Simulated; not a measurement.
# Bi: stress in a strained cell

Bi is deformed so: zz strain of -2 %. What stress and forces result, by LAPW, PAW and all-electron datasets made for the crystal?

Program: an electronic-structure code. Level of theory: DFT PBEsol, scalar-relativistic. These are calculated values, not measurements.

**1. The structure to begin with**

It takes space group R-3m (No. 166, trigonal). The conventional cell has a = 4.546 Å, b = 4.546 Å, c = 11.862 Å, α = 90.00°, β = 90.00°, γ = 120.00°. Around Bi (site symmetry 3m) lie 6 Bi at 3.07 to 3.53 Å.

Structure file:

```
CELL_PARAMETERS angstrom
2.27300 1.31232 3.95400
-2.27300 1.31232 3.95400
0.00000 -2.62463 3.95400
ATOMIC_POSITIONS crystal
Bi 0.23389 0.23389 0.23389
Bi 0.76611 0.76611 0.76611
```

Atoms are numbered in the order of the input: Bi1, Bi2.

**2. The deformed structure**

Space group R-3m before, R-3m after.

**3. Full-potential LAPW**

The input, input.yaml:

```yaml
crystal:
  lattice:
    - [2.2729996784, 1.3123169762, 3.87492]
    - [-2.2729996784, 1.3123169762, 3.87492]
    - [0.0, -2.6246339523, 3.87492]
  atoms:
    - { symbol: Bi, position: [0.23389, 0.23389, 0.23389] }
    - { symbol: Bi, position: [0.76611, 0.76611, 0.76611] }
kpoints:
  mp_grid: { grid: [10, 10, 10] }
  band_path:
    path:
      - [0.0, 0.0, 0.0]
      - [0.5, 0.5, 0.5]
      - [0.7568686748, 0.2431313252, 0.5]
      - [0.5, -0.2431313252, 0.2431313252]
      - [0.5, 0.0, 0.0]
      - [0.0, 0.0, 0.0]
      - [0.3715656626, -0.3715656626, 0.0]
      - [0.6284343374, 0.0, 0.3715656626]
      - [0.5, 0.0, 0.5]
    npoints: 5
scf:
  occupations: { method: fermi_dirac, width: 0.03 }
hamiltonian:
  xc: pbesol
  pseudopotentials: { kind: all_electron, lapw: { basis_error: 0.0005 } }
output:
  forces: true
  stress: true
  eigenvalues: true
```

Command:

```
$ dft run input.yaml --threads 1 --pin off --max-ram 3072MiB --backend cpu --events-out ev --progress --plain --runs-dir out
```

What it wrote (excerpt; [...] marks lines left out):

```text
LAPW: plane waves up to 7.815 Å⁻¹, error target 5.0e-4 eV per atom; small_component_spin mean_spin; Bi in spheres of 1.527 Å, 37 of its electrons in bands, Dirac shells []
[...]
Pseudopotentials: kind: all_electron
Pseudopotential: Bi, LAPW, valence charge 37, Koelling and Harmon's equation, gaussian nucleus
Functional definition: PBEsol
[...]
Crystal: 2 atoms, lattice volume = 69.351 Å³
Basis set: ecut = 232.69311431183772 eV, 549 PW (Γ), exchange–correlation at level 2
Bands: 45, of which v1, the nominal top of the filled ones, is band 37 counted from 1 (36 counted from 0)
Symmetry: 12 space group operations
Space group: R-3m (ITA 166), of the structure as read, at distance tolerance 4.1e-5 Å
k-points: 116 of 1000
[...]
SCF iter   1: F=—  HF=-1171102.933203 eV  |F-HF|=—  |Δ(HF+E_count)|=         —  Δρ=8.85e-3  dr2=4.54e-2  ethr=6.11e-5  ⟨swp⟩=3.0  Hψ=32717  notcnv=0
[...]
the basis was enlarged: its passes take 176.8 KiB over the memory plan, 1 of 1 planned eigensolver slots
[...]
SCF iter   7: F=-1171102.922394 eV  HF=-1171102.922394 eV  |F-HF|=7.68e-9  |Δ(HF+E_count)|=   3.48e-7  Δρ=3.24e-6  dr2=9.72e-9  ethr=5.58e-10  ⟨swp⟩=3.0  Hψ=15589  notcnv=0
[...]
NSCF: frozen V_eff on 41 k-points
SCF converged after 7 iterations
Free energy (F): -1171102.922394 eV
[...]
E sigma→0 (E₀):  -1171102.922124 eV
Entropy (-TS):   -0.000541 eV (-0.271 meV/atom)
Fermi energy:    13.383621 eV
[...]
--- Forces (eV/Å), atoms counted from 1 ---
  atom   1  Bi     0.00000000     0.00000000     0.23306187
  atom   2  Bi     0.00000000    -0.00000000    -0.23306187
[...]
--- Stress (GPa, compression-positive) ---
        0.071840       0.000000      -0.000000
        0.000000       0.071840       0.000000
       -0.000000       0.000000       0.561988
  P = ⅓ Tr σ = 0.2352 GPa (2.352 kbar)
--- Band table (eV; the first three rows and the last of 116) ---
[...]
```

Run time: 61 s. Hardware: 1 thread of Arm Neoverse V2, shared host; peak memory 0.6 GiB.

Read from it: pressure 0.24 GPa; no gap; largest force 0.233 eV/Å.

**4. PAW with frozen cores**

The input, input.yaml:

```yaml
crystal:
  lattice:
    - [2.2729996784, 1.3123169762, 3.87492]
    - [-2.2729996784, 1.3123169762, 3.87492]
    - [0.0, -2.6246339523, 3.87492]
  atoms:
    - { symbol: Bi, position: [0.23389, 0.23389, 0.23389] }
    - { symbol: Bi, position: [0.76611, 0.76611, 0.76611] }
kpoints:
  mp_grid: { grid: [10, 10, 10] }
scf:
  occupations: { method: fermi_dirac, width: 0.03 }
hamiltonian:
  xc: pbesol
  pseudopotentials: { kind: paw }
output:
  forces: true
  stress: true
  eigenvalues: true
  efg: { contact_densities: true }
```

Command:

```
$ dft run input.yaml --threads 1 --pin off --max-ram 3072MiB --backend cpu --events-out ev --progress --plain --runs-dir out
```

What it wrote (excerpt; [...] marks lines left out):

```text
Bi: output.efg is read without spin–orbit coupling, which moves field gradients at and beside such atoms by some per cent and up to a factor of two; PAW files take it under magnetization.noncollinear and magnetization.spin_orbit
[...]
Pseudopotentials: kind: paw
Pseudopotential: Bi, paw, valence charge 15, recommended cutoff 420 eV (normal)
[... 1 set-up line as earlier in the session ...]
[...]
Crystal: 2 atoms, lattice volume = 69.351 Å³
Basis set: ecut = 420 eV, 1369 PW (Γ), exchange–correlation on 64×64×64 points (8 copies of the dense FFT grid, shifted against one another)
Bands: 19, of which v1, the nominal top of the filled ones, is band 15 counted from 1 (14 counted from 0)
[... 2 set-up lines as earlier in the session ...]
k-points: 116 of 1000
[...]
  atom   1  Bi     0.00000000     0.00000000     0.23184657
  atom   2  Bi     0.00000000    -0.00000000    -0.23184657
[...]
--- Stress (GPa, compression-positive) ---
        0.051737       0.000000       0.000000
        0.000000       0.051737       0.000000
        0.000000       0.000000       0.544424
  P = ⅓ Tr σ = 0.2160 GPa (2.160 kbar)
--- PAW observables at the nuclei: V_zz in 10²¹ V/m², potentials from the cell's mean, atoms counted from 1 ---
  atom   1  Bi V_zz =    -4.448084   η = 0.0000   by run symmetry: allowed
            electrostatic potential = -17830.957575 V   contact ρ = 17883881.505848 e/Å³
  atom   2  Bi V_zz =    -4.448084   η = 0.0000   by run symmetry: allowed
            electrostatic potential = -17830.957575 V   contact ρ = 17883881.505848 e/Å³
--- Band table (eV; the first three rows and the last of 116) ---
  k-point 0: bands = ["-13.1287", "-13.1287", "-12.9703", "-12.9703", "-12.9473", "-12.7739", "-12.7614", "-12.7614", "-12.6340", "-12.6340", "-3.4223", "2.3865", "8.3963", "8.4672", "8.4672", "12.2811", "12.7791", "12.7791", "15.4491"]
[...]
```

Run time: 9.2 s. Hardware: 1 thread of Arm Neoverse V2, shared host; peak memory 0.45 GiB.

Result: pressure 0.22 GPa; no gap; largest force 0.232 eV/Å; Vzz Bi1 -4.45 (η = 0.00) (10²¹ V/m²).

**5. Datasets made for this crystal**

input.yaml, as its differences from that of step 4:

```diff
@@ -14,3 +14,3 @@
   xc: pbesol
-  pseudopotentials: { kind: paw }
+  pseudopotentials: { kind: all_electron, datasets: crystal }
 output:
```

Command:

```
$ dft run input.yaml --threads 1 --pin off --max-ram 3072MiB --backend cpu --events-out ev --progress --plain --runs-dir out
```

What it wrote (excerpt; [...] marks lines left out):

```text
[...]
Bi: output.efg is read without spin–orbit coupling, which moves field gradients at and beside such atoms by some per cent and up to a factor of two; PAW files take it under magnetization.noncollinear and magnetization.spin_orbit
[...]
[... 1 set-up line as earlier in the session ...]
Pseudopotential: Bi, paw, valence charge 15, recommended cutoff 260 eV (normal), Koelling and Harmon's equation, gaussian nucleus
[... 1 set-up line as earlier in the session ...]
[...]
Crystal: 2 atoms, lattice volume = 69.351 Å³
Basis set: ecut = 260 eV, 653 PW (Γ), exchange–correlation on 50×50×50 points (8 copies of the dense FFT grid, shifted against one another)
Bands: 19, of which v1, the nominal top of the filled ones, is band 15 counted from 1 (14 counted from 0)
[... 2 set-up lines as earlier in the session ...]
k-points: 116 of 1000
[...]
  atom   1  Bi     0.00000000     0.00000000     0.23317010
  atom   2  Bi     0.00000000    -0.00000000    -0.23317010
[...]
--- Stress (GPa, compression-positive) ---
        0.071526       0.000000      -0.000000
        0.000000       0.071526       0.000000
       -0.000000       0.000000       0.561426
  P = ⅓ Tr σ = 0.2348 GPa (2.348 kbar)
--- PAW observables at the nuclei: V_zz in 10²¹ V/m², potentials from the cell's mean, atoms counted from 1 ---
  atom   1  Bi V_zz =    -4.432488   η = 0.0000   by run symmetry: allowed
            electrostatic potential = -17827.727306 V   contact ρ = 17871037.373938 e/Å³
  atom   2  Bi V_zz =    -4.432488   η = 0.0000   by run symmetry: allowed
            electrostatic potential = -17827.727306 V   contact ρ = 17871037.373938 e/Å³
--- Band table (eV; the first three rows and the last of 116) ---
  k-point 0: bands = ["-9.4380", "-9.4380", "-9.2792", "-9.2792", "-9.2569", "-9.0837", "-9.0705", "-9.0705", "-8.9437", "-8.9437", "0.2758", "6.0851", "12.0933", "12.1645", "12.1645", "15.9784", "16.4763"]
[...]
```

Wall time 15 s (1 thread of Arm Neoverse V2, shared host); peak memory 0.51 GiB.

This run gives: pressure 0.23 GPa; no gap; largest force 0.233 eV/Å; Vzz Bi1 -4.43 (η = 0.00) (10²¹ V/m²).

**6. Stress and forces compared**

Stress (GPa, compression positive):

```
          method    xx    yy    zz    yz    xz    xy
            LAPW  0.07  0.07  0.56  0.00  0.00  0.00
             PAW  0.05  0.05  0.54  0.00  0.00  0.00
crystal datasets  0.07  0.07  0.56  0.00  0.00  0.00
```

Forces (eV/Å):

```
atom  LAPW x  LAPW y  LAPW z  PAW x  PAW y   PAW z  crystal datasets x  crystal datasets y  crystal datasets z
 Bi1   0.000   0.000   0.233  0.000  0.000   0.232               0.000               0.000               0.233
 Bi2   0.000   0.000  -0.233  0.000  0.000  -0.232               0.000               0.000              -0.233
```

| method | pressure (GPa) | largest force (eV/Å) | Vzz Bi1 (10²¹ V/m²) | SCF cycles, all passes |
| --- | --- | --- | --- | --- |
| LAPW | 0.24 | 0.233 | – | 7 |
| PAW | 0.22 | 0.232 | -4.45 | 6 |
| crystal datasets | 0.23 | 0.233 | -4.43 | 8 |

**7. Outcome**

| quantity | value |
| --- | --- |
| pressure | LAPW 0.24, PAW 0.22, crystal datasets 0.23 GPa |
| largest shear or deviatoric stress (LAPW) | 0.33 GPa |

**Reading.** The largest part of the stress beyond the pressure is 0.33 GPa in size, in the zz component; the atoms are carried along and not relaxed. No run of the undeformed cell stands beside it, so the pressure holds what the given cell had before the change. PAW: stress within 0.02 GPa of LAPW, forces within 1 meV/Å. Crystal datasets: stress within 0.01 GPa of LAPW, forces within 1 meV/Å. Spin-orbit coupling is left out, though the cell holds Bi; in elements this heavy it can shift bands and gaps by tenths of an eV.
